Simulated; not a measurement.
**ScGe (doublet): from a generated start to a stationary point**

Where does this start of ScGe (doublet) end when it is relaxed?

Computed with an electronic-structure code, Gaussian basis. Level: UKS PBE0/def2-TZVP.

**1. Starting geometry**

2 atoms, charge 0, spin multiplicity 2.

Atoms are counted from 1 here; the program's logs count them from 0.

Bond lengths: Sc1–Ge2 2.650 Å.

The start is set by covalent radii. Sticks and bond lists go by distance. No spin-orbit coupling is included.  

**2. Relaxation**

Input file in.yaml:

```yaml
crystal:
  periodic: [false, false, false]
  atoms:
    - {symbol: Sc, position_ang: [0.000000, 0.000000, 0.000000]}
    - {symbol: Ge, position_ang: [0.000000, 0.000000, 2.650000]}
basis:
  gaussian: {orbitals: def2-TZVP}
magnetization: {spin_polarized: true, initial_magnetization: 1}
hamiltonian: {xc: pbe0}
relax: {f_tol: 0.004, max_steps: 80}
```

The run is started by

```bash
$ dft run in.yaml --threads 1 --pin off --events-out ev --progress --plain --max-ram 2176MiB
```

What it wrote, cut to the lines that bear on the results:

```text
Functional definition: PBE0
  name "PBE0"
  cite "Adamo & Barone, J. Chem. Phys. 110, 6158 (1999) doi:10.1063/1.478522"
  cite "Perdew, Burke & Ernzerhof, Phys. Rev. Lett. 77, 3865 (1996) doi:10.1103/PhysRevLett.77.3865"
  parent pbe
[...]
808 factors; integrals over basis functions are off by at most 2.5e-4 eV
[...]
mean field -77202.62658629 eV, -2837.1441972264 hartree, gradient 9.4e-8 eV, S^2 1.942140; 11 other end points of the search recorded, 0 dependent functions left out
[...]
reference -77202.62661287 eV, -2837.1441982030 hartree; 27, 26 occupied and 66, 67 virtual orbitals, 808 factors
relax step   1: F+E_penalty+E_count = -77202.62658629 eV  Δ(F+E_penalty+E_count) = +0.000e0 eV  max|allowed force component| = 4.990e-1 eV/Å  Δτ_max = 0.0000 Å  (855 SCF iters, accepted)
[...]
relax step   3: F+E_penalty+E_count = -77202.64827364 eV  Δ(F+E_penalty+E_count) = -2.849e-4 eV  max|allowed force component| = 1.236e-2 eV/Å  Δτ_max = 0.0054 Å  (152 SCF iters, accepted)
[...]
relax step   4: F+E_penalty+E_count = -77202.64828424 eV  Δ(F+E_penalty+E_count) = -1.061e-5 eV  max|allowed force component| = 2.387e-4 eV/Å  Δτ_max = 0.0009 Å  (147 SCF iters, accepted)
808 factors; integrals over basis functions are off by at most 3.2e-4 eV
[...]
mean field -77202.64828424 eV, -2837.1449946114 hartree, gradient 5.4e-6 eV, S^2 1.914854; 13 other end points of the search recorded, 0 dependent functions left out
[...]
reference -77202.64831081 eV, -2837.1449955876 hartree; 27, 26 occupied and 66, 67 virtual orbitals, 808 factors
Total energy: -77202.64831081 eV, -2837.1449955876 hartree
Atom 0 at    -0.000000     0.000000     0.041041 Å, force    -0.000000    -0.000000     0.000239 eV/Å
Atom 1 at     0.000000    -0.000000     2.608959 Å, force     0.000000    -0.000000    -0.000239 eV/Å
Dipole moment:     0.000000    -0.000000    -0.825014 e Å
```

Run time: 3.1 min. Hardware: 1 thread of Arm Neoverse V1, shared host; peak memory 0.31 GiB.

Energy and force along the way:

| step | energy from step 1 (eV) | largest force component (eV/Å) |
| --- | --- | --- |
| 1 | 0.0000 | 0.4990 |
| 2 | -0.0214 | 0.0644 |
| 3 | -0.0217 | 0.0124 |
| 4 | -0.0217 | 0.0002 |

The bond:

| bond | before (Å) | after (Å) | change (Å) |
| --- | --- | --- | --- |
| Sc1–Ge2 | 2.650 | 2.568 | -0.082 |

Mulliken charges at the end point, from the report:

| atom | value (e) |
| --- | --- |
| Sc1 | 0.34 |
| Ge2 | -0.34 |

At the end: Bond lengths: Sc1–Ge2 2.568 Å.

**3. Results**

```
                  quantity           value
                     steps               4
             energy gained        0.022 eV
shift from the start (rms)         0.041 Å
              total energy  -77202.6483 eV
             dipole moment          3.96 D
                      ⟨S²⟩           1.915
```

**Reading.** The bonds of the start are those of the end. Sc1–Ge2 went from 2.650 to 2.568 Å. The determinant is spin-contaminated (excess 1.16). No vibrations were run, so this is a stationary point, not a proven minimum, and this spin need not be the ground state's.
